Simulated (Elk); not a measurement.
A run of Elk 11.2.3 (patched build):

The input elk.in:

```
tasks
  0
  21

xctype
  100 208 12

rgkmax
  8.0

gmaxvr
  14.0

lmaxapw
  9

lmaxo
  8

nrmtscf
  1.5

nempty
  12

epsengy
  1e-05

maxscl
  120

stype
  3

swidth
  0.001837466

spinorb
  .true.

cmagz
  .true.

mixtype
  1

beta0
  0.15

metagga
  .true.

plot1d
  10 80
  0.0 0.0 0.0
  0.5 0.0 0.5
  0.5 0.25 0.75
  0.375 0.375 0.75
  0.0 0.0 0.0
  0.5 0.5 0.5
  0.625 0.25 0.625
  0.5 0.25 0.75
  0.5 0.5 0.5
  0.375 0.375 0.75

sppath
  './'

avec
  0.00000000000 5.60807785909 5.60807785909
  5.60807785909 0.00000000000 5.60807785909
  5.60807785909 5.60807785909 0.00000000000

atoms
  2
  'Te.in'
  1
  0.5000000000 0.5000000000 0.5000000000   0.000 0.000 0.000
  'As.in'
  1
  0.0000000000 0.0000000000 0.0000000000   0.000 0.000 0.000

ngridk
  6 6 6
```

The input Te.in:

```
 'Te'                                       : spsymb
 'tellurium'                                : spname
  -52.0000                                  : spzn
   232600.5708                              : spmass
  0.277350E-06    2.6000    40.9670    600    : rminsp, rmt, rmaxsp, nrmt
  17                                        : nstsp
   1   0   1   2.00000  T                   : nsp, lsp, ksp, occsp, spcore
   2   0   1   2.00000  T
   2   1   1   2.00000  T
   2   1   2   4.00000  T
   3   0   1   2.00000  T
   3   1   1   2.00000  T
   3   1   2   4.00000  T
   3   2   2   4.00000  T
   3   2   3   6.00000  T
   4   0   1   2.00000  T
   4   1   1   2.00000  T
   4   1   2   4.00000  T
   4   2   2   4.00000  F
   4   2   3   6.00000  F
   5   0   1   2.00000  F
   5   1   1   2.00000  F
   5   1   2   2.00000  F
   1                                        : apword
    0.1500   0  F                           : apwe0, apwdm, apwve
   0                                        : nlx
   5                                        : nlorb
   0   2                                    : lorbl, lorbord
    0.1500   0  F                           : lorbe0, lorbdm, lorbve
    0.1500   1  F
   1   2                                    : lorbl, lorbord
    0.1500   0  F                           : lorbe0, lorbdm, lorbve
    0.1500   1  F
   2   2                                    : lorbl, lorbord
    0.1500   0  F                           : lorbe0, lorbdm, lorbve
    0.1500   1  F
   2   2                                    : lorbl, lorbord
    0.1500   0  F                           : lorbe0, lorbdm, lorbve
   -1.5022   0  T
   0   2                                    : lorbl, lorbord
    0.1500   0  F                           : lorbe0, lorbdm, lorbve
   -0.5594   0  T
```

As.in

```
 'As'                                       : spsymb
 'arsenic'                                  : spname
  -33.0000                                  : spzn
   136573.7220                              : spmass
  0.348155E-06    2.4000    44.7786    500    : rminsp, rmt, rmaxsp, nrmt
  12                                        : nstsp
   1   0   1   2.00000  T                   : nsp, lsp, ksp, occsp, spcore
   2   0   1   2.00000  T
   2   1   1   2.00000  T
   2   1   2   4.00000  T
   3   0   1   2.00000  T
   3   1   1   2.00000  T
   3   1   2   4.00000  T
   3   2   2   4.00000  F
   3   2   3   6.00000  F
   4   0   1   2.00000  F
   4   1   1   1.00000  F
   4   1   2   2.00000  F
   1                                        : apword
    0.1500   0  F                           : apwe0, apwdm, apwve
   0                                        : nlx
   5                                        : nlorb
   0   2                                    : lorbl, lorbord
    0.1500   0  F                           : lorbe0, lorbdm, lorbve
    0.1500   1  F
   1   2                                    : lorbl, lorbord
    0.1500   0  F                           : lorbe0, lorbdm, lorbve
    0.1500   1  F
   2   2                                    : lorbl, lorbord
    0.1500   0  F                           : lorbe0, lorbdm, lorbve
    0.1500   1  F
   2   2                                    : lorbl, lorbord
    0.1500   0  F                           : lorbe0, lorbdm, lorbve
   -1.4917   0  T
   0   2                                    : lorbl, lorbord
    0.1500   0  F                           : lorbe0, lorbdm, lorbve
   -0.5401   0  T
```

Potentials or basis: APW+lo.

Launch:

```sh
$ OMP_NUM_THREADS=2 elk
```

Hardware: 2 threads of Intel(R) Xeon(R) Platinum 8259CL CPU @ 2.50GHz (Skylake/Cascade Lake) (shared host).

Q: How long does it take, and how much memory?

A: It took 9.9 min on 2 threads of Intel(R) Xeon(R) Platinum 8259CL CPU @ 2.50GHz (Skylake/Cascade Lake), with other jobs on the host, peak memory 0.43 GiB. Counts: scf iterations 21, k points 16, basis 216.
